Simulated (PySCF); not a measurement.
# SiCl₃F: fields and orbitals, part 3 of 3

For SiCl₃F, the scripts below analyse its density (charges, bond critical points, surface potential), see where an electron leaves and enters and measure its response to a uniform field.

PySCF 2.14.0; Gaussian basis, gas phase.

## 6. Response to an electric field (PBE/def2-tzvp)

input.py

```python
import numpy as np
from pyscf import gto, scf, dft
from pyscf.scf import atom_ks, atom_hf
from scipy.linalg import block_diag

def solve(mol, dm0=None, hcore=None):
    mf = (dft.UKS if mol.spin else dft.RKS)(mol, xc='pbe')
    mf.grids.level = 3
    mf = mf.density_fit(auxbasis='def2-universal-jkfit')
    mf.conv_tol, mf.max_cycle = 1e-8, 80
    if hcore is not None:
        mf.get_hcore = lambda *args: hcore
    mf.kernel(dm0)
    if not mf.converged:
        mf = mf.newton().run(mf.mo_coeff, mf.mo_occ, max_cycle=30)
    assert mf.converged, 'SCF not converged'
    return mf

mol = gto.M(atom='''
F     -0.00315     0.00000    -1.78857
Si     0.00011     0.00006    -0.17843
Cl     1.31171     1.40021     0.36378
Cl     0.55756    -1.83565     0.36425
Cl    -1.86770     0.43539     0.36581
''', basis='def2-tzvp', charge=0, spin=0, verbose=4)
field = np.array([0.004, 0.0, 0.0])  # atomic units
mol.set_common_orig(mol.atom_charges() @ mol.atom_coords() / mol.atom_charges().sum())
mf = solve(mol)
out = dict(dm0=mf.make_rdm1(), d0=mf.dip_moment(unit='AU'), e0=mf.e_tot)
for name, sign in (('p', 1), ('m', -1)):
    h = mf.get_hcore() + sign * np.einsum('x,xij->ij', field, mol.intor('int1e_r'))
    mi = solve(mol, mf.make_rdm1(), h)
    out.update({'dm' + name: mi.make_rdm1(), 'd' + name: mi.dip_moment(unit='AU'), 'e' + name: mi.e_tot})
# spherically averaged free atoms, for the promolecule
atm = atom_ks.get_atm_nrks(mol, xc='pbe')
pro = block_diag(*[(atm[a[0]][2] * atm[a[0]][3]) @ atm[a[0]][2].T for a in mol._atom])
np.savez('result.npz', pro=pro, **out)
```

Launch:

```
$ OMP_NUM_THREADS=1 python input.py
```

Log:

```text
[ENV] PYSCF_TMPDIR <dir>
[ENV] PYSCF_MAX_MEMORY 2200
[INPUT] verbose = 4
[INPUT] num. atoms = 5
[INPUT] num. electrons = 74
[INPUT] charge = 0
[INPUT] spin (= nelec alpha-beta = 2S) = 0
[INPUT] symmetry False subgroup None
[INPUT] Mole.unit = angstrom
[INPUT] Symbol           X                Y                Z      unit          X                Y                Z       unit  Magmom
[INPUT]  1 F     -0.003150000000   0.000000000000  -1.788570000000 AA   -0.005952637292   0.000000000000  -3.379907454613 Bohr   0.0
[INPUT]  2 Si     0.000110000000   0.000060000000  -0.178430000000 AA    0.000207869874   0.000113383567  -0.337183832406 Bohr   0.0
[INPUT]  3 Cl     1.311710000000   1.400210000000   0.363780000000 AA    2.478772654853   2.646013416877   0.687444569594 Bohr   0.0
[INPUT]  4 Cl     0.557560000000  -1.835650000000   0.364250000000 AA    1.053635698012  -3.468875760558   0.688332740873 Bohr   0.0
[INPUT]  5 Cl    -1.867700000000   0.435390000000   0.365810000000 AA   -3.529441482850   0.822767857374   0.691280713627 Bohr   0.0

nuclear repulsion = 453.238146842035
number of shells = 63
number of NR pGTOs = 298
number of NR cGTOs = 179
basis = def2-tzvp
ecp = {}

******** <class 'pyscf.df.df_jk.DFRKS'> ********
method = DFRKS
initial guess = minao
damping factor = 0
level_shift factor = 0
DIIS = <class 'pyscf.scf.diis.CDIIS'>
diis_start_cycle = 1
diis_space = 8
diis_damp = 0
SCF conv_tol = 1e-08
SCF conv_tol_grad = None
SCF max_cycles = 80
direct_scf = False
XC library pyscf.dft.libxc version 7.0.0
    S. Lehtola, C. Steigemann, M. J.T. Oliveira, and M. A.L. Marques.,  SoftwareX 7, 1–5 (2018)
XC functionals = pbe
    J. P. Perdew, K. Burke, and M. Ernzerhof.,  Phys. Rev. Lett. 77, 3865 (1996)
    J. P. Perdew, K. Burke, and M. Ernzerhof.,  Phys. Rev. Lett. 78, 1396 (1997)
    J. P. Perdew, K. Burke, and M. Ernzerhof.,  Phys. Rev. Lett. 77, 3865 (1996)
    J. P. Perdew, K. Burke, and M. Ernzerhof.,  Phys. Rev. Lett. 78, 1396 (1997)
radial grids:
    Treutler-Ahlrichs [JCP 102, 346 (1995); DOI:10.1063/1.469408] (M4) radial grids

becke partition: Becke, JCP 88, 2547 (1988); DOI:10.1063/1.454033
pruning grids: <function nwchem_prune at 0xe540d6073100>
grids dens level: 3
symmetrized grids: False
atomic radii adjust function: <function treutler_atomic_radii_adjust at 0xe540d6073060>
small_rho_cutoff = 0
Set gradient conv threshold to 0.0001
Initial guess from minao.
tot grids = 90088
init E= -1770.02607487757
  HOMO = -0.33647657486038  LUMO = -0.0570317608139222  gap/eV = 7.60408
cycle= 1 E= -1769.3827848081  delta_E= 0.643  |g|= 0.652  |ddm|= 2.27
  HOMO = -0.247540217397781  LUMO = -0.060092310815989  gap/eV = 5.10072
cycle= 2 E= -1769.14567113346  delta_E= 0.237  |g|=  1.4  |ddm|= 1.08
  HOMO = -0.2892501718289  LUMO = -0.0411223444923118  gap/eV = 6.75190
cycle= 3 E= -1769.45003049931  delta_E= -0.304  |g|= 0.157  |ddm|= 0.715
  HOMO = -0.306167709179313  LUMO = -0.0508483013496442  gap/eV = 6.94759
cycle= 4 E= -1769.45463009341  delta_E= -0.0046  |g|= 0.0531  |ddm|= 0.148
  HOMO = -0.304404662843803  LUMO = -0.0515772011553078  gap/eV = 6.87979
cycle= 5 E= -1769.45492554354  delta_E= -0.000295  |g|= 0.0232  |ddm|= 0.043
  HOMO = -0.303749891499061  LUMO = -0.0498816456163484  gap/eV = 6.90811
cycle= 6 E= -1769.45506724033  delta_E= -0.000142  |g|= 0.00518  |ddm|= 0.0195
  HOMO = -0.303855002825187  LUMO = -0.0501679066509107  gap/eV = 6.90318
cycle= 7 E= -1769.45507254735  delta_E= -5.31e-06  |g|= 0.00083  |ddm|= 0.00306
  HOMO = -0.303814715858885  LUMO = -0.0501191092477087  gap/eV = 6.90341
cycle= 8 E= -1769.45507268721  delta_E= -1.4e-07  |g|= 0.000233  |ddm|= 0.00058
  HOMO = -0.303809688017284  LUMO = -0.0501198789604299  gap/eV = 6.90325
cycle= 9 E= -1769.45507269924  delta_E= -1.2e-08  |g|= 3.83e-05  |ddm|= 0.000153
  HOMO = -0.303813868303438  LUMO = -0.0501227117511643  gap/eV = 6.90329
cycle= 10 E= -1769.45507269955  delta_E= -3.04e-10  |g|= 8.11e-06  |ddm|= 3.4e-05
  HOMO = -0.303813831608526  LUMO = -0.0501227477228286  gap/eV = 6.90329
Extra cycle  E= -1769.45507269951  delta_E= 3.46e-11  |g|= 1.75e-05  |ddm|= 1.14e-05
converged SCF energy = -1769.45507269951
Dipole moment(X, Y, Z, A.U.):  0.00200,  0.00030,  0.35799

******** <class 'pyscf.df.df_jk.DFRKS'> ********
method = DFRKS
initial guess = minao
damping factor = 0
level_shift factor = 0
DIIS = <class 'pyscf.scf.diis.CDIIS'>
diis_start_cycle = 1
diis_space = 8
diis_damp = 0
SCF conv_tol = 1e-08
SCF conv_tol_grad = None
SCF max_cycles = 80
direct_scf = False
XC library pyscf.dft.libxc version 7.0.0
    S. Lehtola, C. Steigemann, M. J.T. Oliveira, and M. A.L. Marques.,  SoftwareX 7, 1–5 (2018)
XC functionals = pbe
    J. P. Perdew, K. Burke, and M. Ernzerhof.,  Phys. Rev. Lett. 77, 3865 (1996)
    J. P. Perdew, K. Burke, and M. Ernzerhof.,  Phys. Rev. Lett. 78, 1396 (1997)
    J. P. Perdew, K. Burke, and M. Ernzerhof.,  Phys. Rev. Lett. 77, 3865 (1996)
    J. P. Perdew, K. Burke, and M. Ernzerhof.,  Phys. Rev. Lett. 78, 1396 (1997)
radial grids:
    Treutler-Ahlrichs [JCP 102, 346 (1995); DOI:10.1063/1.469408] (M4) radial grids

becke partition: Becke, JCP 88, 2547 (1988); DOI:10.1063/1.454033
pruning grids: <function nwchem_prune at 0xe540d6073100>
grids dens level: 3
symmetrized grids: False
atomic radii adjust function: <function treutler_atomic_radii_adjust at 0xe540d6073060>
small_rho_cutoff = 0
Overwritten attributes  get_hcore  of <class 'pyscf.df.df_jk.DFRKS'>
Set gradient conv threshold to 0.0001
tot grids = 90088
init E= -1769.45508070514
  HOMO = -0.301202033272877  LUMO = -0.0505000695252952  gap/eV = 6.82195
cycle= 1 E= -1769.45509426377  delta_E= -1.36e-05  |g|= 0.0375  |ddm|= 0.111
  HOMO = -0.303932710035053  LUMO = -0.0501547811628475  gap/eV = 6.90565
cycle= 2 E= -1769.45458636701  delta_E= 0.000508  |g|= 0.0583  |ddm|= 0.0845
  HOMO = -0.302957852951968  LUMO = -0.0503467500563519  gap/eV = 6.87390
cycle= 3 E= -1769.45557141864  delta_E= -0.000985  |g|= 0.00474  |ddm|= 0.0485
  HOMO = -0.302966307207867  LUMO = -0.0502915025481849  gap/eV = 6.87563
cycle= 4 E= -1769.45557624122  delta_E= -4.82e-06  |g|= 0.00108  |ddm|= 0.00383
  HOMO = -0.302932869253383  LUMO = -0.0503359303415461  gap/eV = 6.87351
cycle= 5 E= -1769.45557658402  delta_E= -3.43e-07  |g|= 0.000343  |ddm|= 0.00118
  HOMO = -0.302927521180448  LUMO = -0.0503164488231855  gap/eV = 6.87390
cycle= 6 E= -1769.45557661222  delta_E= -2.82e-08  |g|= 0.000104  |ddm|= 0.000317
  HOMO = -0.30292841308756  LUMO = -0.0503209223996979  gap/eV = 6.87380
cycle= 7 E= -1769.45557661492  delta_E= -2.69e-09  |g|= 2.02e-05  |ddm|= 8.27e-05
  HOMO = -0.302928986796087  LUMO = -0.0503196946474428  gap/eV = 6.87385
Extra cycle  E= -1769.45557661484  delta_E= 8.09e-11  |g|= 2.7e-05  |ddm|= 3.44e-05
converged SCF energy = -1769.45557661484
Dipole moment(X, Y, Z, A.U.):  0.24996,  0.00033,  0.35795

******** <class 'pyscf.df.df_jk.DFRKS'> ********
method = DFRKS
initial guess = minao
damping factor = 0
level_shift factor = 0
DIIS = <class 'pyscf.scf.diis.CDIIS'>
diis_start_cycle = 1
diis_space = 8
diis_damp = 0
SCF conv_tol = 1e-08
SCF conv_tol_grad = None
SCF max_cycles = 80
direct_scf = False
XC library pyscf.dft.libxc version 7.0.0
    S. Lehtola, C. Steigemann, M. J.T. Oliveira, and M. A.L. Marques.,  SoftwareX 7, 1–5 (2018)
XC functionals = pbe
    J. P. Perdew, K. Burke, and M. Ernzerhof.,  Phys. Rev. Lett. 77, 3865 (1996)
    J. P. Perdew, K. Burke, and M. Ernzerhof.,  Phys. Rev. Lett. 78, 1396 (1997)
    J. P. Perdew, K. Burke, and M. Ernzerhof.,  Phys. Rev. Lett. 77, 3865 (1996)
    J. P. Perdew, K. Burke, and M. Ernzerhof.,  Phys. Rev. Lett. 78, 1396 (1997)
radial grids:
    Treutler-Ahlrichs [JCP 102, 346 (1995); DOI:10.1063/1.469408] (M4) radial grids

becke partition: Becke, JCP 88, 2547 (1988); DOI:10.1063/1.454033
pruning grids: <function nwchem_prune at 0xe540d6073100>
grids dens level: 3
symmetrized grids: False
atomic radii adjust function: <function treutler_atomic_radii_adjust at 0xe540d6073060>
small_rho_cutoff = 0
Set gradient conv threshold to 0.0001
tot grids = 90088
init E= -1769.45506469388
  HOMO = -0.300659655203795  LUMO = -0.0505098108849582  gap/eV = 6.80692
cycle= 1 E= -1769.45506910774  delta_E= -4.41e-06  |g|= 0.0378  |ddm|= 0.111
  HOMO = -0.303935329103502  LUMO = -0.0501533225210083  gap/eV = 6.90576
cycle= 2 E= -1769.45453890556  delta_E= 0.00053  |g|= 0.0592  |ddm|= 0.0854
  HOMO = -0.302846716770913  LUMO = -0.0503527153811862  gap/eV = 6.87071
cycle= 3 E= -1769.45555527718  delta_E= -0.00102  |g|= 0.00481  |ddm|= 0.0492
  HOMO = -0.302850906979873  LUMO = -0.0502977997964332  gap/eV = 6.87232
cycle= 4 E= -1769.45556025981  delta_E= -4.98e-06  |g|= 0.00112  |ddm|= 0.00387
  HOMO = -0.302810558715286  LUMO = -0.050342587511984  gap/eV = 6.87000
cycle= 5 E= -1769.4555606337  delta_E= -3.74e-07  |g|= 0.000342  |ddm|= 0.00121
  HOMO = -0.302803693996571  LUMO = -0.0503228117846073  gap/eV = 6.87035
cycle= 6 E= -1769.45556066093  delta_E= -2.72e-08  |g|= 0.000109  |ddm|= 0.000316
  HOMO = -0.302804949555626  LUMO = -0.0503276525117403  gap/eV = 6.87026
cycle= 7 E= -1769.45556066389  delta_E= -2.96e-09  |g|= 2.15e-05  |ddm|= 8.61e-05
  HOMO = -0.30280562616024  LUMO = -0.050326290582035  gap/eV = 6.87031
Extra cycle  E= -1769.4555606638  delta_E= 9.23e-11  |g|= 2.93e-05  |ddm|= 3.6e-05
converged SCF energy = -1769.4555606638
Dipole moment(X, Y, Z, A.U.): -0.24600,  0.00032,  0.35798
Spherically averaged atomic KS for {'Cl', 'Si', 'F'}

******** <class 'pyscf.scf.atom_ks.AtomSphAverageRKS'> ********
method = AtomSphAverageRKS
initial guess = vsap
damping factor = 0
level_shift factor = 0
diis_start_cycle = 1
diis_space = 12
SCF conv_tol = 1e-09
SCF conv_tol_grad = None
SCF max_cycles = 50
direct_scf = True
direct_scf_tol = 1e-13
XC library pyscf.dft.libxc version 7.0.0
    S. Lehtola, C. Steigemann, M. J.T. Oliveira, and M. A.L. Marques.,  SoftwareX 7, 1–5 (2018)
XC functionals = pbe
    J. P. Perdew, K. Burke, and M. Ernzerhof.,  Phys. Rev. Lett. 77, 3865 (1996)
    J. P. Perdew, K. Burke, and M. Ernzerhof.,  Phys. Rev. Lett. 78, 1396 (1997)
    J. P. Perdew, K. Burke, and M. Ernzerhof.,  Phys. Rev. Lett. 77, 3865 (1996)
    J. P. Perdew, K. Burke, and M. Ernzerhof.,  Phys. Rev. Lett. 78, 1396 (1997)
radial grids:
    Treutler-Ahlrichs [JCP 102, 346 (1995); DOI:10.1063/1.469408] (M4) radial grids

becke partition: Becke, JCP 88, 2547 (1988); DOI:10.1063/1.454033
pruning grids: <function nwchem_prune at 0xe540d6073100>
grids dens level: 3
symmetrized grids: False
atomic radii adjust function: <function treutler_atomic_radii_adjust at 0xe540d6073060>
User specified grid scheme (100, 434)
small_rho_cutoff = 0
Set gradient conv threshold to 3.16228e-05
tot grids = 25232
init E= 353.597911148534
cycle= 1 E= 353.596328530569  delta_E= -0.00158  |g|=    0  |ddm|= 0.119
cycle= 2 E= 353.597753269504  delta_E= 0.00142  |g|=    0  |ddm|= 0.114
cycle= 3 E= 353.594130609182  delta_E= -0.00362  |g|=    0  |ddm|= 0.0571
cycle= 4 E= 353.594154993499  delta_E= 2.44e-05  |g|=    0  |ddm|= 0.0152
cycle= 5 E= 353.594090046572  delta_E= -6.49e-05  |g|=    0  |ddm|= 0.00764
cycle= 6 E= 353.594090470068  delta_E= 4.23e-07  |g|=    0  |ddm|= 0.002
cycle= 7 E= 353.594089350321  delta_E= -1.12e-06  |g|=    0  |ddm|= 0.001
cycle= 8 E= 353.594089357682  delta_E= 7.36e-09  |g|=    0  |ddm|= 0.000264
cycle= 9 E= 353.594089338202  delta_E= -1.95e-08  |g|=    0  |ddm|= 0.000132
cycle= 10 E= 353.59408933833  delta_E= 1.28e-10  |g|=    0  |ddm|= 3.49e-05
Extra cycle  E= 353.594089338535  delta_E= 2.05e-10  |g|=    0  |ddm|= 4.41e-05
Atomic HF for atom  F  converged. SCF energy = 353.594089338535

******** <class 'pyscf.scf.atom_ks.AtomSphAverageRKS'> ********
method = AtomSphAverageRKS
initial guess = vsap
damping factor = 0
level_shift factor = 0
diis_start_cycle = 1
diis_space = 12
SCF conv_tol = 1e-09
SCF conv_tol_grad = None
SCF max_cycles = 50
direct_scf = True
direct_scf_tol = 1e-13
XC library pyscf.dft.libxc version 7.0.0
    S. Lehtola, C. Steigemann, M. J.T. Oliveira, and M. A.L. Marques.,  SoftwareX 7, 1–5 (2018)
XC functionals = pbe
    J. P. Perdew, K. Burke, and M. Ernzerhof.,  Phys. Rev. Lett. 77, 3865 (1996)
    J. P. Perdew, K. Burke, and M. Ernzerhof.,  Phys. Rev. Lett. 78, 1396 (1997)
    J. P. Perdew, K. Burke, and M. Ernzerhof.,  Phys. Rev. Lett. 77, 3865 (1996)
    J. P. Perdew, K. Burke, and M. Ernzerhof.,  Phys. Rev. Lett. 78, 1396 (1997)
radial grids:
    Treutler-Ahlrichs [JCP 102, 346 (1995); DOI:10.1063/1.469408] (M4) radial grids

becke partition: Becke, JCP 88, 2547 (1988); DOI:10.1063/1.454033
pruning grids: <function nwchem_prune at 0xe540d6073100>
grids dens level: 3
symmetrized grids: False
atomic radii adjust function: <function treutler_atomic_radii_adjust at 0xe540d6073060>
User specified grid scheme (100, 434)
small_rho_cutoff = 0
Set gradient conv threshold to 3.16228e-05
tot grids = 24008
init E= 164.053203045356
cycle= 1 E= 164.047923082671  delta_E= -0.00528  |g|=    0  |ddm|= 0.247
cycle= 2 E= 164.047240122071  delta_E= -0.000683  |g|=    0  |ddm|= 0.164
cycle= 3 E= 164.046756736982  delta_E= -0.000483  |g|=    0  |ddm|= 0.0803
cycle= 4 E= 164.046736329381  delta_E= -2.04e-05  |g|=    0  |ddm|= 0.0276
cycle= 5 E= 164.046721917597  delta_E= -1.44e-05  |g|=    0  |ddm|= 0.0138
cycle= 6 E= 164.046721315041  delta_E= -6.03e-07  |g|=    0  |ddm|= 0.00473
cycle= 7 E= 164.046720890103  delta_E= -4.25e-07  |g|=    0  |ddm|= 0.00236
cycle= 8 E= 164.046720872314  delta_E= -1.78e-08  |g|=    0  |ddm|= 0.000811
cycle= 9 E= 164.046720859772  delta_E= -1.25e-08  |g|=    0  |ddm|= 0.000406
cycle= 10 E= 164.046720859247  delta_E= -5.25e-10  |g|=    0  |ddm|= 0.000139
Extra cycle  E= 164.04672085902  delta_E= -2.27e-10  |g|=    0  |ddm|= 9.15e-05
Atomic HF for atom  Si  converged. SCF energy = 164.04672085902

******** <class 'pyscf.scf.atom_ks.AtomSphAverageRKS'> ********
method = AtomSphAverageRKS
initial guess = vsap
damping factor = 0
level_shift factor = 0
diis_start_cycle = 1
diis_space = 12
SCF conv_tol = 1e-09
SCF conv_tol_grad = None
SCF max_cycles = 50
direct_scf = True
direct_scf_tol = 1e-13
XC library pyscf.dft.libxc version 7.0.0
    S. Lehtola, C. Steigemann, M. J.T. Oliveira, and M. A.L. Marques.,  SoftwareX 7, 1–5 (2018)
XC functionals = pbe
    J. P. Perdew, K. Burke, and M. Ernzerhof.,  Phys. Rev. Lett. 77, 3865 (1996)
    J. P. Perdew, K. Burke, and M. Ernzerhof.,  Phys. Rev. Lett. 78, 1396 (1997)
    J. P. Perdew, K. Burke, and M. Ernzerhof.,  Phys. Rev. Lett. 77, 3865 (1996)
    J. P. Perdew, K. Burke, and M. Ernzerhof.,  Phys. Rev. Lett. 78, 1396 (1997)
radial grids:
    Treutler-Ahlrichs [JCP 102, 346 (1995); DOI:10.1063/1.469408] (M4) radial grids

becke partition: Becke, JCP 88, 2547 (1988); DOI:10.1063/1.454033
pruning grids: <function nwchem_prune at 0xe540d6073100>
grids dens level: 3
symmetrized grids: False
atomic radii adjust function: <function treutler_atomic_radii_adjust at 0xe540d6073060>
User specified grid scheme (100, 434)
small_rho_cutoff = 0
Set gradient conv threshold to 3.16228e-05
tot grids = 23744
init E= -6.70626877506305
cycle= 1 E= -6.70794035088971  delta_E= -0.00167  |g|=    0  |ddm|= 0.136
cycle= 2 E= -6.70809831639633  delta_E= -0.000158  |g|=    0  |ddm|= 0.0935
cycle= 3 E= -6.70852328296701  delta_E= -0.000425  |g|=    0  |ddm|= 0.05
cycle= 4 E= -6.70852445086683  delta_E= -1.17e-06  |g|=    0  |ddm|= 0.00917
cycle= 5 E= -6.70852774962515  delta_E= -3.3e-06  |g|=    0  |ddm|= 0.00452
cycle= 6 E= -6.70852775689781  delta_E= -7.27e-09  |g|=    0  |ddm|= 0.000669
cycle= 7 E= -6.70852777802531  delta_E= -2.11e-08  |g|=    0  |ddm|= 0.000303
cycle= 8 E= -6.708527778004  delta_E= 2.13e-11  |g|=    0  |ddm|= 3.73e-05
Extra cycle  E= -6.70852777802628  delta_E= -2.23e-11  |g|=    0  |ddm|= 4.04e-05
Atomic HF for atom  Cl  converged. SCF energy = -6.70852777802628
```

Wall time 64 s (1 thread of Arm Neoverse V2, shared host); peak memory 0.61 GiB.

## 7. What the saved matrices give

Change of the density in a field of 0.21 V/Å.

The induced dipole is 0.63 D (along the field); α along this axis, from the fields in both directions, is 62 bohr³ (9.2 Å³).

Electrons gather most on Cl5 (Hirshfeld charge changes by −0.021 e) and leave Cl3 most (+0.015 e); 0.053 electrons are displaced in all.

## 8. What came out

The summary covers parts 1 to 3.

| quantity | value |
| --- | --- |
| dipole moment (PBE/def2-tzvp) | 0.91 D |
| HOMO, LUMO (PBE/def2-tzvp) | -8.27, -1.36 eV |
| vertical ionisation energy (PBE/def2-tzvp) | 11.24 eV |
| polarisability along the field (PBE/def2-tzvp) | 62.0 bohr³ |

In words: At PBE/def2-tzvp: The highest Hirshfeld charge is on Si2 (+0.36 e), the lowest on F1 (−0.18 e). The ionisation energy from two SCF runs, 11.24 eV, lies 3.0 eV above −ε(HOMO) = 8.27 eV of the same level, PBE/def2-tzvp, since self-interaction lifts this functional's HOMO. The geometry was not optimised at these levels.
